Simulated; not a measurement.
# AlPt: energies, forces and stress near the listed structure, part 2 of 2

Aim: see how energy, forces, stress and gap of AlPt answer to moves of single atoms, further strains and shifts, swapped elements, distortions that keep the symmetry. Nothing is relaxed unless a step says so.

DFT PBE, scalar-relativistic, plane waves, PAW.

**6. Substitution of an element, cell strained: Pt → Ta, first probe**

The change: Ta takes all sites of Pt, and lengths are scaled by 1.079 as a first guess of the size; strain xx, yy, zz, yz, xz, xy = +1.3, +1.3, +1.3, +0.0, +0.0, +0.0 %.

input.yaml

```yaml
crystal:
  lattice:
    - [3.3806255919, 0.0, 0.0]
    - [0.0, 3.3806255919, 0.0]
    - [0.0, 0.0, 3.3806255919]
  atoms:
    - { symbol: Al, position: [0.0, 0.0, 0.0] }
    - { symbol: Ta, position: [0.5, 0.5, 0.5] }
basis:
  ecutwfc: 420
kpoints:
  mp_grid: { grid: [6, 6, 6] }
hamiltonian:
  xc: pbe
scf:
  occupations: { method: gaussian, width: 0.1 }
output:
  forces: true
  stress: true
  eigenvalues: true
```

Started as:

```
> dft run input.yaml --threads 1 --pin off --max-ram 1331MiB --backend cpu --events-out ev --progress --plain --runs-dir out
```

What it wrote, cut to the lines that bear on the results:

```text
[...]
SCF converged after 6 iterations
Free energy (F): -10469.297071 eV
[...]
E sigma→0 (E₀):  -10469.292915 eV
Entropy (-TS):   -0.008311 eV (-4.156 meV/atom)
Fermi energy:    12.008178 eV
[...]
--- Forces (eV/Å), atoms counted from 1 ---
  atom   1  Al    -0.00000000    -0.00000000     0.00000000
  atom   2  Ta     0.00000000    -0.00000000    -0.00000000
[...]
--- Stress (GPa, compression-positive) ---
      -16.136075       0.000000       0.000000
        0.000000     -16.136075       0.000000
        0.000000       0.000000     -16.136075
  P = ⅓ Tr σ = -16.1361 GPa (-161.361 kbar)
--- Band table (eV; the first three rows and the last of 20) ---
  k-point 0: bands = ["-56.2092", "-22.5928", "-22.5928", "-22.5928", "2.7861", "9.9567", "9.9567", "14.1453", "14.1453", "14.1453", "15.6289", "15.6289"]
[...]
```

Run time: 0.71 s. Hardware: 1 thread of an Arm CPU, shared host; peak memory 0.27 GiB.

**7. One element swapped, cell strained: Pt → Ta**

input.yaml: that of step 6 with these lines changed.

```diff
@@ -11,3 +11,3 @@
 kpoints:
-  mp_grid: { grid: [6, 6, 6] }
+  mp_grid: { grid: [12, 12, 12] }
 hamiltonian:
```

Started as:

```
> dft run input.yaml --threads 1 --pin off --max-ram 1331MiB --backend cpu --events-out ev --progress --plain --runs-dir out
```

What it wrote, cut to the lines that bear on the results:

```text
Warning: RAYON_NUM_THREADS=1 ignored (pool sized by the plan → 1); use --threads N
[...]
Pseudopotentials: kind: paw
Pseudopotential: Al, paw, valence charge 3, recommended cutoff 420 eV (normal), Al.paw
Pseudopotential: Ta, paw, valence charge 13, recommended cutoff 420 eV (normal), Ta.paw
Functional definition: PBE
[...]
Crystal: 2 atoms, lattice volume = 38.636 Å³
Basis set: ecut = 420 eV, 739 PW (Γ), exchange–correlation on 48×48×48 points (8 copies of the dense FFT grid, shifted against one another)
Bands: 12, of which v1, the nominal top of the filled ones, is band 8 counted from 1 (7 counted from 0)
Symmetry: 48 space group operations
Space group: Pm-3m (ITA 221), of the structure as read, at distance tolerance 3.4e-5 Å
k-points: 84 of 1728
[...]
SCF iter   1: F=—  HF=-10469.304678 eV  |F-HF|=—  |Δ(HF+E_count)|=         —  Δρ=6.12e-3  dr2=3.04e-2  ethr=1.77e-3  ⟨swp⟩=5.0  Hψ=5595  notcnv=0
[...]
SCF iter   6: F=-10469.296184 eV  HF=-10469.296184 eV  |F-HF|=2.13e-10  |Δ(HF+E_count)|=   3.80e-8  Δρ=1.84e-6  dr2=9.49e-10  ethr=6.25e-10  ⟨swp⟩=5.6  Hψ=3924  notcnv=0
[...]
SCF converged after 6 iterations
Free energy (F): -10469.296184 eV
[...]
E sigma→0 (E₀):  -10469.290953 eV
Entropy (-TS):   -0.010462 eV (-5.231 meV/atom)
Fermi energy:    12.029702 eV
[...]
--- Forces (eV/Å), atoms counted from 1 ---
  atom   1  Al    -0.00000000    -0.00000000     0.00000000
  atom   2  Ta     0.00000000     0.00000000     0.00000000
[...]
--- Stress (GPa, compression-positive) ---
      -16.154030       0.000000       0.000000
       -0.000000     -16.154030       0.000000
        0.000000      -0.000000     -16.154030
  P = ⅓ Tr σ = -16.1540 GPa (-161.540 kbar)
--- Band table (eV; the first three rows and the last of 84) ---
  k-point 0: bands = ["-56.1881", "-22.5723", "-22.5723", "-22.5723", "2.7821", "9.9689", "9.9689", "14.1601", "14.1601", "14.1601", "15.6204", "15.6204"]
[...]
```

Run time: 1.8 s. Hardware: 1 thread of an Arm CPU, shared host; peak memory 0.31 GiB.

**8. Changed: basis.precision f64, chi_scale 0.3, eigensolver.kind davidson**

input.yaml: that of step 7 with these lines changed.

```diff
@@ -10,2 +10,3 @@
   ecutwfc: 420
+  precision: f64
 kpoints:
@@ -16,5 +17,7 @@
   occupations: { method: gaussian, width: 0.1 }
+  initial_density: { chi_scale: 0.3 }
+  eigensolver: { kind: davidson }
 output:
   forces: true
+  eigenvalues: true
   stress: true
-  eigenvalues: true
```

Started as:

```
> dft run input.yaml --threads 1 --pin off --max-ram 1331MiB --backend cpu --events-out ev --progress --plain --runs-dir out
```

What it wrote, cut to the lines that bear on the results:

```text
Warning: RAYON_NUM_THREADS=1 ignored (pool sized by the plan → 1); use --threads N
[...]
Pseudopotentials: kind: paw
Pseudopotential: Al, paw, valence charge 3, recommended cutoff 420 eV (normal), Al.paw
Pseudopotential: Ta, paw, valence charge 13, recommended cutoff 420 eV (normal), Ta.paw
Functional definition: PBE
[...]
Crystal: 2 atoms, lattice volume = 38.636 Å³
Basis set: ecut = 420 eV, 739 PW (Γ), exchange–correlation on 48×48×48 points (8 copies of the dense FFT grid, shifted against one another)
Bands: 12, of which v1, the nominal top of the filled ones, is band 8 counted from 1 (7 counted from 0)
Symmetry: 48 space group operations
Space group: Pm-3m (ITA 221), of the structure as read, at distance tolerance 3.4e-5 Å
k-points: 84 of 1728
[...]
SCF iter   1: F=—  HF=-10469.426682 eV  |F-HF|=—  |Δ(HF+E_count)|=         —  Δρ=3.32e-2  dr2=5.01e-1  ethr=1.00e-1  ⟨swp⟩=4.1  Hψ=2866  notcnv=0
[...]
the search or the solves at the SCF's close seem to have found levels that the self-consistency loop had missed (the run counts 2). By its estimate they hold under 1e-12 electrons; where the run keeps them, the occupations were computed again with them
[...]
SCF converged after 8 iterations
Free energy (F): -10469.296184 eV
[...]
E sigma→0 (E₀):  -10469.290953 eV
Entropy (-TS):   -0.010462 eV (-5.231 meV/atom)
Fermi energy:    12.029779 eV
[...]
--- Forces (eV/Å), atoms counted from 1 ---
  atom   1  Al    -0.00000000    -0.00000000     0.00000000
  atom   2  Ta     0.00000000    -0.00000000     0.00000000
[...]
--- Stress (GPa, compression-positive) ---
      -16.153715       0.000000       0.000000
       -0.000000     -16.153715       0.000000
        0.000000       0.000000     -16.153715
  P = ⅓ Tr σ = -16.1537 GPa (-161.537 kbar)
--- Band table (eV; the first three rows and the last of 84) ---
  k-point 0: bands = ["-56.1879", "-22.5721", "-22.5721", "-22.5721", "2.7821", "9.9690", "9.9690", "14.1602", "14.1602", "14.1602", "15.6204", "15.6204"]
[...]
```

Run time: 2.8 s. Hardware: 1 thread of an Arm CPU, shared host; peak memory 0.28 GiB.

| run | ending | energy change | pressure (GPa) | gap (eV) | force (eV/Å) | cycles | time |
| --- | --- | --- | --- | --- | --- | --- | --- |
| step 7 | converged | 0 | -16.2 | 0.00 | 0.00 | 6 | 1.8 s |
| variant | converged | 0.0 meV/atom | -16.2 | 0.00 | 0.00 | 8 | 2.8 s |

With the changed arithmetic precision, start and solver the energy agrees within 0.5 meV/atom. Cost: 8 SCF cycles against 6, 2.8 s against 1.8 s.

**9. A distortion that keeps the symmetry**

What differs from the listed cell: strain xx, yy, zz, yz, xz, xy = -3.1, -3.1, -3.1, +0.0, +0.0, +0.0 %.

input.yaml

```yaml
crystal:
  lattice:
    - [2.9966046223, 0.0, 0.0]
    - [0.0, 2.9966046223, 0.0]
    - [0.0, 0.0, 2.9966046223]
  atoms:
    - { symbol: Al, position: [0.0, 0.0, 0.0] }
    - { symbol: Pt, position: [0.5, 0.5, 0.5] }
basis:
  ecutwfc: 420
kpoints:
  mp_grid: { grid: [14, 14, 14] }
hamiltonian:
  xc: pbe
scf:
  occupations: { method: gaussian, width: 0.1 }
output:
  forces: true
  stress: true
  eigenvalues: true
  populations: true
```

Started as:

```
> dft run input.yaml --threads 1 --pin off --max-ram 1331MiB --backend cpu --events-out ev --progress --plain --runs-dir out
```

What it wrote, cut to the lines that bear on the results:

```text
Warning: RAYON_NUM_THREADS=1 ignored (pool sized by the plan → 1); use --threads N
[...]
Pseudopotentials: kind: paw
Pseudopotential: Al, paw, valence charge 3, recommended cutoff 420 eV (normal), Al.paw
Pseudopotential: Pt, paw, valence charge 18, recommended cutoff 420 eV (normal), Pt.paw
Functional definition: PBE
[...]
Crystal: 2 atoms, lattice volume = 26.908 Å³
Basis set: ecut = 420 eV, 515 PW (Γ), exchange–correlation on 48×48×48 points (8 copies of the dense FFT grid, shifted against one another)
Bands: 15, of which v1, the nominal top of the filled ones, is band 11 counted from 1 (10 counted from 0)
Symmetry: 48 space group operations
Space group: Pm-3m (ITA 221), of the structure as read, at distance tolerance 3.0e-5 Å
k-points: 120 of 2744
[...]
SCF iter   1: F=—  HF=-13062.199225 eV  |F-HF|=—  |Δ(HF+E_count)|=         —  Δρ=1.98e-3  dr2=1.02e-3  ethr=1.77e-3  ⟨swp⟩=5.0  Hψ=8763  notcnv=0
[...]
SCF converged after 6 iterations
Free energy (F): -13062.199968 eV
[...]
E sigma→0 (E₀):  -13062.197853 eV
Entropy (-TS):   -0.004230 eV (-2.115 meV/atom)
Fermi energy:    19.058681 eV
[...]
--- Forces (eV/Å), atoms counted from 1 ---
  atom   1  Al    -0.00000000     0.00000000     0.00000000
  atom   2  Pt     0.00000000    -0.00000000     0.00000000
[...]
--- Stress (GPa, compression-positive) ---
       21.140990      -0.000000       0.000000
       -0.000000      21.140990       0.000000
       -0.000000       0.000000      21.140990
  P = ⅓ Tr σ = 21.1410 GPa (211.410 kbar)
--- Band table (eV; the first three rows and the last of 120) ---
  k-point 0: bands = ["-80.1446", "-34.3776", "-34.3776", "-34.3776", "6.5899", "12.6869", "12.6869", "16.1413", "16.1413", "16.1413", "23.0568", "23.0568", "23.0568", "28.3385", "28.3385"]
[...]
--- Löwdin populations: 2 sites ---
  site symbol       q [e]
     0     Al      3.1293
     1     Pt     17.7212
  spilling = 0.007117 (of n_electrons = 21.000000)
```

It took 3 s on 1 thread of an Arm CPU, shared host; peak memory 0.31 GiB.

Site by site:

| atom | Löwdin electrons |
| --- | --- |
| Al1 | 3.13 |
| Pt2 | 17.72 |

**10. Results**

This closing draws on all 2 parts.

```
step                                         case  energy (meV/atom)  pressure (GPa)  largest force (eV/Å)  gap on the mesh (eV)
   2                               one atom moved               +0.0             1.2                  0.57                  0.00
   3                               one atom moved               +0.5             1.2                  0.60                  0.00
   4               a distortion of lower symmetry             +115.7           -15.0                  0.00                  0.00
   5                               one atom moved               +0.2             1.2                  0.59                  0.00
   7  one element swapped, cell strained: Pt → Ta                n/a           -16.2                  0.00                  0.00
   9         a distortion that keeps the symmetry             +60.0*            21.1                  0.00                  0.00
```

Energies are counted from step 2, with the smearing taken to zero; a star marks another k mesh, which can shift energies by itself, so starred rows don't rank against the others. Other atoms or functionals have another zero of energy (n/a). A gap of 0.00 means none on the mesh at this level.

What this shows: Among the distorted cells of the listed formula and level the largest force, 0.60 eV/Å, comes in step 3, shared by 2 atoms. The pressure is 21.1 GPa in the smallest cell and -15.0 GPa in the largest; between them shape and moved atoms count too. The distorted cells of the listed formula and level show no gap on the mesh. Spin-orbit coupling is left out for Pt, Ta.
